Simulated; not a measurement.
# WB (doublet): PBE, BLYP, r2SCAN, B97M-V, PBE0, B3LYP over vertical spin and charge gaps, def2-QZVPP

How well do these functionals follow the top wave-function level for WB (doublet) over vertical spin and charge gaps?

The runs use an electronic-structure code, Gaussian basis; def2-QZVPP, all electrons in the functionals.

Plan: PBE, BLYP, r2SCAN, B97M-V, PBE0, B3LYP, at charge 0, doublet; charge 0, quartet; charge 1, singlet; charge 1, triplet.

2 further runs of the same task are left out: 2 set aside as unsound or not needed.

## (1) What is computed

The geometry is a PBE0/def2-TZVP stationary point (not a proven minimum). No spin-orbit coupling is included. Elements past krypton take def2 core potentials.

2 atoms, charge 0, spin multiplicity 2.

Atoms are counted from 1 here; the program's logs count them from 0.

Bond lengths: W1–B2 1.852 Å.

No dispersion term is added; B97M-V holds VV10 nonlocal correlation. B3LYP takes the VWN-RPA correlation.

The geometry shown and the zero of energy belong to the point charge 0, doublet. The yardstick, UCCSD(T), and other wave-function levels (R restricted, U unrestricted, valence and pair active spaces) come from earlier runs.

## (2) PBE, charge 0, doublet

in.yaml reads:

```yaml
crystal:
  periodic: [false, false, false]
  atoms:
    - {symbol: W, position_ang: [0.000000, 0.000000, 0.000000]}
    - {symbol: B, position_ang: [0.000000, 0.000000, 1.851934]}
basis:
  gaussian: {orbitals: "def2-QZVPP.json"}
magnetization: {spin_polarized: true, initial_magnetization: 1}
hamiltonian: {xc: {name: PBE}}
output: {orbitals: {seedname: orbitals}}
```

The run is started by

```bash
> dft run in.yaml --threads 2 --pin off --events-out ev --progress --plain --max-ram 15360MiB --backend cuda --devices 0, --max-vram 18GiB
```

What it wrote:

```text
Functional definition: PBE
  name "PBE"
  cite "Perdew, Burke & Ernzerhof, Phys. Rev. Lett. 77, 3865 (1996) doi:10.1103/PhysRevLett.77.3865"
  parent pbe
  parameter kappa = 0.804
  parameter beta = 0.06672455060314922
  exchange = pbe_x(kappa = kappa, mu = beta*pi^2/3)
  correlation = pbe_c(beta = beta)
612 factors; their error is unknown
mean field evaluation 1: about -2480.5746 eV, gradient 5.1e1 eV
mean field evaluation 2: about -2388.4408 eV, gradient 1.0e2 eV
mean field evaluation 4: about -2490.2785 eV, gradient 2.9e1 eV
mean field evaluation 8: about -2495.0264 eV, gradient 6.7e-1 eV
mean field evaluation 16: about -2495.0280 eV, gradient 1.7e-3 eV
mean field evaluation 32: about -2495.0226 eV, gradient 8.7e-1 eV
mean field evaluation 64: about -2433.7955 eV, gradient 8.3e1 eV
mean field evaluation 96: about -2459.4545 eV, gradient 7.1e1 eV
mean field evaluation 128: about -2487.4253 eV, gradient 3.1e1 eV
mean field evaluation 160: about -2492.3621 eV, gradient 1.8e1 eV
mean field evaluation 192: about -2494.7414 eV, gradient 5.3e0 eV
mean field evaluation 224: about -2495.0088 eV, gradient 1.6e-4 eV
mean field evaluation 256: about -2495.0138 eV, gradient 1.0e-5 eV
mean field evaluation 288: about -2493.6701 eV, gradient 9.3e0 eV
mean field evaluation 320: about -2494.2731 eV, gradient 6.0e0 eV
mean field evaluation 352: about -2495.0212 eV, gradient 9.3e-1 eV
mean field -2495.02884685 eV, -91.6906189305 hartree, gradient 7.8e-6 eV, S^2 1.863316; 22 other end points of the search recorded, 0 dependent functions left out
reference -2495.02888131 eV, -91.6906201968 hartree; 10, 9 occupied and 128, 129 virtual orbitals, 612 factors
Total energy: -2495.02888131 eV, -91.6906201968 hartree
```

Wall time 6.5 s (1 × H100 (card shared with other runs) with 2 threads of AMD EPYC 7R13, shared host); peak host memory 0.81 GiB.

From the report: ⟨S²⟩ of the determinant 1.863 (pure doublet: 0.75). The determinant is far from a pure spin state, so its energy mixes those of several spin states (harmless only where they are near-degenerate, as at dissociation).

## (3) PBE, charge 0, quartet

in.yaml: that of step 2 with these lines changed.

```diff
@@ -7,3 +7,3 @@
   gaussian: {orbitals: "def2-QZVPP.json"}
-magnetization: {spin_polarized: true, initial_magnetization: 1}
+magnetization: {spin_polarized: true, initial_magnetization: 3}
 hamiltonian: {xc: {name: PBE}}
```

The command is unchanged.

What it wrote, cut to the lines that bear on the results:

```text
Functional definition: PBE
  name "PBE"
  cite "Perdew, Burke & Ernzerhof, Phys. Rev. Lett. 77, 3865 (1996) doi:10.1103/PhysRevLett.77.3865"
  parent pbe
[...]
612 factors; their error is unknown
[...]
mean field -2495.15319324 eV, -91.6951885759 hartree, gradient 5.4e-6 eV, S^2 3.781515; 9 other end points of the search recorded, 0 dependent functions left out
reference -2495.15322961 eV, -91.6951899127 hartree; 11, 8 occupied and 127, 130 virtual orbitals, 612 factors
Total energy: -2495.15322961 eV, -91.6951899127 hartree
```

Run time: 6 s. Hardware: 1 × H100 (card shared with other runs) with 2 threads of AMD EPYC 7R13, shared host; peak host memory 0.81 GiB.

From the report: ⟨S²⟩ of the determinant 3.782 (pure quartet: 3.75).

From charge 0, doublet: -0.124 eV.

## (4) PBE, charge 1, singlet

in.yaml: that of step 3 with these lines changed.

```diff
@@ -7,3 +7,4 @@
   gaussian: {orbitals: "def2-QZVPP.json"}
-magnetization: {spin_polarized: true, initial_magnetization: 3}
+total_charge: 1
+magnetization: {spin_polarized: true, initial_magnetization: 0}
 hamiltonian: {xc: {name: PBE}}
```

Launched as before.

What it wrote, cut to the lines that bear on the results:

```text
Functional definition: PBE
  name "PBE"
  cite "Perdew, Burke & Ernzerhof, Phys. Rev. Lett. 77, 3865 (1996) doi:10.1103/PhysRevLett.77.3865"
  parent pbe
[...]
612 factors; their error is unknown
[...]
mean field -2486.92105150 eV, -91.3926629471 hartree, gradient 6.9e-6 eV, S^2 1.575763; 36 other end points of the search recorded, 0 dependent functions left out
reference -2486.92108726 eV, -91.3926642612 hartree; 9, 9 occupied and 129, 129 virtual orbitals, 612 factors
Total energy: -2486.92108726 eV, -91.3926642612 hartree
```

It took 13 s on 1 × H100 (card shared with other runs) with 2 threads of AMD EPYC 7R13, shared host; peak host memory 0.84 GiB.

From the report: ⟨S²⟩ of the determinant 1.576 (pure singlet: 0.00). The determinant is far from a pure spin state, so its energy mixes those of several spin states (harmless only where they are near-degenerate, as at dissociation).

From charge 0, doublet: +8.108 eV.

## (5) PBE, charge 1, triplet

in.yaml: that of step 4 with these lines changed.

```diff
@@ -8,3 +8,3 @@
 total_charge: 1
-magnetization: {spin_polarized: true, initial_magnetization: 0}
+magnetization: {spin_polarized: true, initial_magnetization: 2}
 hamiltonian: {xc: {name: PBE}}
```

The command is unchanged.

What it wrote, cut to the lines that bear on the results:

```text
Functional definition: PBE
  name "PBE"
  cite "Perdew, Burke & Ernzerhof, Phys. Rev. Lett. 77, 3865 (1996) doi:10.1103/PhysRevLett.77.3865"
  parent pbe
[...]
612 factors; their error is unknown
[...]
mean field -2487.08669730 eV, -91.3987503179 hartree, gradient 9.4e-6 eV, S^2 2.351044; 16 other end points of the search recorded, 0 dependent functions left out
reference -2487.08673353 eV, -91.3987516493 hartree; 10, 8 occupied and 128, 130 virtual orbitals, 612 factors
Total energy: -2487.08673353 eV, -91.3987516493 hartree
```

Wall time 16 s (1 × H100 (card shared with other runs) with 2 threads of AMD EPYC 7R13, shared host); peak host memory 0.81 GiB.

From the report: ⟨S²⟩ of the determinant 2.351 (pure triplet: 2.00).

From charge 0, doublet: +7.942 eV.

## (6) BLYP, charge 0, doublet

in.yaml reads:

```yaml
crystal:
  periodic: [false, false, false]
  atoms:
    - {symbol: W, position_ang: [0.000000, 0.000000, 0.000000]}
    - {symbol: B, position_ang: [0.000000, 0.000000, 1.851934]}
basis:
  gaussian: {orbitals: "def2-QZVPP.json"}
magnetization: {spin_polarized: true, initial_magnetization: 1}
hamiltonian: {xc: {name: BLYP}}
```

The command is unchanged.

What it wrote, cut to the lines that bear on the results:

```text
Functional definition: BLYP
  name "BLYP"
  cite "Becke, Phys. Rev. A 38, 3098 (1988) doi:10.1103/PhysRevA.38.3098"
  cite "Lee, Yang & Parr, Phys. Rev. B 37, 785 (1988) doi:10.1103/PhysRevB.37.785"
[...]
612 factors; their error is unknown
[...]
mean field -2494.62660667 eV, -91.6758368763 hartree, gradient 5.2e-6 eV, S^2 1.713060; 27 other end points of the search recorded, 0 dependent functions left out
reference -2494.62683440 eV, -91.6758452454 hartree; 10, 9 occupied and 128, 129 virtual orbitals, 612 factors
Total energy: -2494.62683440 eV, -91.6758452454 hartree
```

It took 6.5 s on 1 × H100 (card shared with other runs) with 2 threads of AMD EPYC 7R13, shared host; peak host memory 0.81 GiB.

From the report: ⟨S²⟩ of the determinant 1.713 (pure doublet: 0.75). The determinant is far from a pure spin state, so its energy mixes those of several spin states (harmless only where they are near-degenerate, as at dissociation).

## (7) BLYP, charge 0, quartet

in.yaml: that of step 6 with these lines changed.

```diff
@@ -7,3 +7,3 @@
   gaussian: {orbitals: "def2-QZVPP.json"}
-magnetization: {spin_polarized: true, initial_magnetization: 1}
+magnetization: {spin_polarized: true, initial_magnetization: 3}
 hamiltonian: {xc: {name: BLYP}}
```

Launched as before.

What it wrote, cut to the lines that bear on the results:

```text
Functional definition: BLYP
  name "BLYP"
  cite "Becke, Phys. Rev. A 38, 3098 (1988) doi:10.1103/PhysRevA.38.3098"
  cite "Lee, Yang & Parr, Phys. Rev. B 37, 785 (1988) doi:10.1103/PhysRevB.37.785"
[...]
612 factors; their error is unknown
[...]
mean field -2494.71020743 eV, -91.6789091479 hartree, gradient 3.9e-6 eV, S^2 3.769200; 8 other end points of the search recorded, 0 dependent functions left out
reference -2494.71043917 eV, -91.6789176642 hartree; 11, 8 occupied and 127, 130 virtual orbitals, 612 factors
Total energy: -2494.71043917 eV, -91.6789176642 hartree
```

It took 5 s on 1 × H100 (card shared with other runs) with 2 threads of AMD EPYC 7R13, shared host; peak host memory 0.81 GiB.

From the report: ⟨S²⟩ of the determinant 3.769 (pure quartet: 3.75).

From charge 0, doublet: -0.084 eV.

## (8) BLYP, charge 1, singlet

in.yaml: that of step 7 with these lines changed.

```diff
@@ -7,3 +7,4 @@
   gaussian: {orbitals: "def2-QZVPP.json"}
-magnetization: {spin_polarized: true, initial_magnetization: 3}
+total_charge: 1
+magnetization: {spin_polarized: true, initial_magnetization: 0}
 hamiltonian: {xc: {name: BLYP}}
```

Launched as before.

What it wrote, cut to the lines that bear on the results:

```text
Functional definition: BLYP
  name "BLYP"
  cite "Becke, Phys. Rev. A 38, 3098 (1988) doi:10.1103/PhysRevA.38.3098"
  cite "Lee, Yang & Parr, Phys. Rev. B 37, 785 (1988) doi:10.1103/PhysRevB.37.785"
[...]
612 factors; their error is unknown
[...]
mean field -2486.67767306 eV, -91.3837189541 hartree, gradient 8.2e-6 eV, S^2 1.271269; 33 other end points of the search recorded, 0 dependent functions left out
reference -2486.67792310 eV, -91.3837281432 hartree; 9, 9 occupied and 129, 129 virtual orbitals, 612 factors
Total energy: -2486.67792310 eV, -91.3837281432 hartree
```

Run time: 8.5 s. Hardware: 1 × H100 (card shared with other runs) with 2 threads of AMD EPYC 7R13, shared host; peak host memory 0.82 GiB.

From the report: ⟨S²⟩ of the determinant 1.271 (pure singlet: 0.00). The determinant is far from a pure spin state, so its energy mixes those of several spin states (harmless only where they are near-degenerate, as at dissociation).

From charge 0, doublet: +7.949 eV.

## (9) BLYP, charge 1, triplet

in.yaml: that of step 8 with these lines changed.

```diff
@@ -8,3 +8,3 @@
 total_charge: 1
-magnetization: {spin_polarized: true, initial_magnetization: 0}
+magnetization: {spin_polarized: true, initial_magnetization: 2}
 hamiltonian: {xc: {name: BLYP}}
```

Same command.

What it wrote, cut to the lines that bear on the results:

```text
Functional definition: BLYP
  name "BLYP"
  cite "Becke, Phys. Rev. A 38, 3098 (1988) doi:10.1103/PhysRevA.38.3098"
  cite "Lee, Yang & Parr, Phys. Rev. B 37, 785 (1988) doi:10.1103/PhysRevB.37.785"
[...]
612 factors; their error is unknown
[...]
mean field -2486.80889506 eV, -91.3885412739 hartree, gradient 6.2e-6 eV, S^2 2.234809; 16 other end points of the search recorded, 0 dependent functions left out
reference -2486.80914447 eV, -91.3885504394 hartree; 10, 8 occupied and 128, 130 virtual orbitals, 612 factors
Total energy: -2486.80914447 eV, -91.3885504394 hartree
```

Run time: 21 s. Hardware: 1 × H100 (card shared with other runs) with 2 threads of AMD EPYC 7R13, shared host; peak host memory 0.82 GiB.

From the report: ⟨S²⟩ of the determinant 2.235 (pure triplet: 2.00).

From charge 0, doublet: +7.818 eV.

## (10) r2SCAN, charge 0, doublet

in.yaml reads:

```yaml
crystal:
  periodic: [false, false, false]
  atoms:
    - {symbol: W, position_ang: [0.000000, 0.000000, 0.000000]}
    - {symbol: B, position_ang: [0.000000, 0.000000, 1.851934]}
basis:
  gaussian: {orbitals: "def2-QZVPP.json"}
magnetization: {spin_polarized: true, initial_magnetization: 1}
hamiltonian: {xc: {name: r2SCAN}}
```

The command is unchanged.

What it wrote, cut to the lines that bear on the results:

```text
Functional definition: r2SCAN
  name "r2SCAN"
  cite "Furness, Kaplan, Ning, Perdew & Sun, J. Phys. Chem. Lett. 11, 8208 (2020) doi:10.1021/acs.jpclett.0c02405"
  cite "Furness, Kaplan, Ning, Perdew & Sun, J. Phys. Chem. Lett. 11, 9248 (2020) doi:10.1021/acs.jpclett.0c03077"
  parent r2scan
[...]
612 factors; their error is unknown
[...]
mean field -2495.58418914 eV, -91.7110273830 hartree, gradient 8.1e-6 eV, S^2 2.135696; 31 other end points of the search recorded, 0 dependent functions left out
reference -2495.58420856 eV, -91.7110280970 hartree; 10, 9 occupied and 128, 129 virtual orbitals, 612 factors
Total energy: -2495.58420856 eV, -91.7110280970 hartree
```

Wall time 14 s (1 × H100 (card shared with other runs) with 2 threads of AMD EPYC 7R13, shared host); peak host memory 0.84 GiB.

From the report: ⟨S²⟩ of the determinant 2.136 (pure doublet: 0.75). The determinant is far from a pure spin state, so its energy mixes those of several spin states (harmless only where they are near-degenerate, as at dissociation).

## (11) r2SCAN, charge 0, quartet

in.yaml: that of step 10 with these lines changed.

```diff
@@ -7,3 +7,3 @@
   gaussian: {orbitals: "def2-QZVPP.json"}
-magnetization: {spin_polarized: true, initial_magnetization: 1}
+magnetization: {spin_polarized: true, initial_magnetization: 3}
 hamiltonian: {xc: {name: r2SCAN}}
```

The command is unchanged.

What it wrote, cut to the lines that bear on the results:

```text
Functional definition: r2SCAN
  name "r2SCAN"
  cite "Furness, Kaplan, Ning, Perdew & Sun, J. Phys. Chem. Lett. 11, 8208 (2020) doi:10.1021/acs.jpclett.0c02405"
  cite "Furness, Kaplan, Ning, Perdew & Sun, J. Phys. Chem. Lett. 11, 9248 (2020) doi:10.1021/acs.jpclett.0c03077"
  parent r2scan
[...]
612 factors; their error is unknown
[...]
mean field -2495.74336766 eV, -91.7168770858 hartree, gradient 1.9e-6 eV, S^2 4.047526; 22 other end points of the search recorded, 0 dependent functions left out
reference -2495.74338623 eV, -91.7168777682 hartree; 11, 8 occupied and 127, 130 virtual orbitals, 612 factors
Total energy: -2495.74338623 eV, -91.7168777682 hartree
```

Wall time 10 s (1 × H100 (card shared with other runs) with 2 threads of AMD EPYC 7R13, shared host); peak host memory 0.84 GiB.

From the report: ⟨S²⟩ of the determinant 4.048 (pure quartet: 3.75).

From charge 0, doublet: -0.159 eV.

## (12) r2SCAN, charge 1, singlet

in.yaml: that of step 11 with these lines changed.

```diff
@@ -7,3 +7,4 @@
   gaussian: {orbitals: "def2-QZVPP.json"}
-magnetization: {spin_polarized: true, initial_magnetization: 3}
+total_charge: 1
+magnetization: {spin_polarized: true, initial_magnetization: 0}
 hamiltonian: {xc: {name: r2SCAN}}
```

Same command.

What it wrote, cut to the lines that bear on the results:

```text
Functional definition: r2SCAN
  name "r2SCAN"
  cite "Furness, Kaplan, Ning, Perdew & Sun, J. Phys. Chem. Lett. 11, 8208 (2020) doi:10.1021/acs.jpclett.0c02405"
  cite "Furness, Kaplan, Ning, Perdew & Sun, J. Phys. Chem. Lett. 11, 9248 (2020) doi:10.1021/acs.jpclett.0c03077"
  parent r2scan
[...]
612 factors; their error is unknown
[...]
mean field -2487.55953436 eV, -91.4161267592 hartree, gradient 2.6e-6 eV, S^2 2.215180; 42 other end points of the search recorded, 0 dependent functions left out
reference -2487.55954745 eV, -91.4161272405 hartree; 9, 9 occupied and 129, 129 virtual orbitals, 612 factors
Total energy: -2487.55954745 eV, -91.4161272405 hartree
```

Run time: 23 s. Hardware: 1 × H100 (card shared with other runs) with 2 threads of AMD EPYC 7R13, shared host; peak host memory 0.83 GiB.

From the report: ⟨S²⟩ of the determinant 2.215 (pure singlet: 0.00). The determinant is far from a pure spin state, so its energy mixes those of several spin states (harmless only where they are near-degenerate, as at dissociation).

From charge 0, doublet: +8.025 eV.

## (13) r2SCAN, charge 1, triplet

in.yaml: that of step 12 with these lines changed.

```diff
@@ -8,3 +8,3 @@
 total_charge: 1
-magnetization: {spin_polarized: true, initial_magnetization: 0}
+magnetization: {spin_polarized: true, initial_magnetization: 2}
 hamiltonian: {xc: {name: r2SCAN}}
```

Same command.

What it wrote, cut to the lines that bear on the results:

```text
Functional definition: r2SCAN
  name "r2SCAN"
  cite "Furness, Kaplan, Ning, Perdew & Sun, J. Phys. Chem. Lett. 11, 8208 (2020) doi:10.1021/acs.jpclett.0c02405"
  cite "Furness, Kaplan, Ning, Perdew & Sun, J. Phys. Chem. Lett. 11, 9248 (2020) doi:10.1021/acs.jpclett.0c03077"
  parent r2scan
[...]
612 factors; their error is unknown
[...]
mean field -2487.76764384 eV, -91.4237746418 hartree, gradient 2.6e-6 eV, S^2 3.255618; 25 other end points of the search recorded, 0 dependent functions left out
reference -2487.76765723 eV, -91.4237751335 hartree; 10, 8 occupied and 128, 130 virtual orbitals, 612 factors
Total energy: -2487.76765723 eV, -91.4237751335 hartree
```

Run time: 62 s. Hardware: 1 × H100 (card shared with other runs) with 2 threads of AMD EPYC 7R13, shared host; peak host memory 0.84 GiB.

From the report: ⟨S²⟩ of the determinant 3.256 (pure triplet: 2.00). The determinant is far from a pure spin state, so its energy mixes those of several spin states (harmless only where they are near-degenerate, as at dissociation).

From charge 0, doublet: +7.817 eV.

## (14) B97M-V, charge 0, doublet

in.yaml reads:

```yaml
crystal:
  periodic: [false, false, false]
  atoms:
    - {symbol: W, position_ang: [0.000000, 0.000000, 0.000000]}
    - {symbol: B, position_ang: [0.000000, 0.000000, 1.851934]}
basis:
  gaussian: {orbitals: "def2-QZVPP.json"}
magnetization: {spin_polarized: true, initial_magnetization: 1}
hamiltonian: {xc: {name: B97M-V}}
```

Launched as before.

What it wrote, cut to the lines that bear on the results:

```text
Functional definition: B97M-V
  name "B97M-V"
  cite "Mardirossian & Head-Gordon, J. Chem. Phys. 142, 074111 (2015) doi:10.1063/1.4907719"
  cite "Becke, J. Chem. Phys. 107, 8554 (1997) doi:10.1063/1.475007"
  cite "Vydrov & Van Voorhis, J. Chem. Phys. 133, 244103 (2010) doi:10.1063/1.3521275"
  # Of w^i u^j: cxij and so on, Table III.
[...]
  gx(w, u) = cx00 + cx01*u + cx02*u^2 + (cx10 + cx11*u)*w
  gss(w, u) = css00 + css02*u^2 + css10*w + (css32*w^3 + css42*w^4)*u^2
  gos(w, u) = cos00 + cos01*u + cos03*u^3 + cos10*w + cos32*w^3*u^2
[...]
      + integral(e_c_pw_mod_opposite_spin*gos(b97_w_opposite, b97_u_opposite)) + vv10(b, c)
612 factors; their error is unknown
[...]
mean field -2495.02636451 eV, -91.6905277062 hartree, gradient 6.9e-6 eV, S^2 1.843605; 20 other end points of the search recorded, 0 dependent functions left out
reference -2495.02641417 eV, -91.6905295311 hartree; 10, 9 occupied and 128, 129 virtual orbitals, 612 factors
Total energy: -2495.02641417 eV, -91.6905295311 hartree
```

Wall time 15 s (1 × H100 (card shared with other runs) with 2 threads of AMD EPYC 7R13, shared host); peak host memory 0.93 GiB.

From the report: ⟨S²⟩ of the determinant 1.844 (pure doublet: 0.75). The determinant is far from a pure spin state, so its energy mixes those of several spin states (harmless only where they are near-degenerate, as at dissociation).

## (15) B97M-V, charge 0, quartet

in.yaml: that of step 14 with these lines changed.

```diff
@@ -7,3 +7,3 @@
   gaussian: {orbitals: "def2-QZVPP.json"}
-magnetization: {spin_polarized: true, initial_magnetization: 1}
+magnetization: {spin_polarized: true, initial_magnetization: 3}
 hamiltonian: {xc: {name: B97M-V}}
```

Same command.

What it wrote, cut to the lines that bear on the results:

```text
Functional definition: B97M-V
  name "B97M-V"
  cite "Mardirossian & Head-Gordon, J. Chem. Phys. 142, 074111 (2015) doi:10.1063/1.4907719"
  cite "Becke, J. Chem. Phys. 107, 8554 (1997) doi:10.1063/1.475007"
  cite "Vydrov & Van Voorhis, J. Chem. Phys. 133, 244103 (2010) doi:10.1063/1.3521275"
  # Of w^i u^j: cxij and so on, Table III.
[...]
  gx(w, u) = cx00 + cx01*u + cx02*u^2 + (cx10 + cx11*u)*w
  gss(w, u) = css00 + css02*u^2 + css10*w + (css32*w^3 + css42*w^4)*u^2
  gos(w, u) = cos00 + cos01*u + cos03*u^3 + cos10*w + cos32*w^3*u^2
[...]
      + integral(e_c_pw_mod_opposite_spin*gos(b97_w_opposite, b97_u_opposite)) + vv10(b, c)
612 factors; their error is unknown
[...]
mean field -2495.23944593 eV, -91.6983583040 hartree, gradient 5.0e-6 eV, S^2 3.790622; 8 other end points of the search recorded, 0 dependent functions left out
reference -2495.23949813 eV, -91.6983602220 hartree; 11, 8 occupied and 127, 130 virtual orbitals, 612 factors
Total energy: -2495.23949813 eV, -91.6983602220 hartree
```

Run time: 11 s. Hardware: 1 × H100 (card shared with other runs) with 2 threads of AMD EPYC 7R13, shared host; peak host memory 0.93 GiB.

From the report: ⟨S²⟩ of the determinant 3.791 (pure quartet: 3.75).

From charge 0, doublet: -0.213 eV.

[end of part 1 of 2]
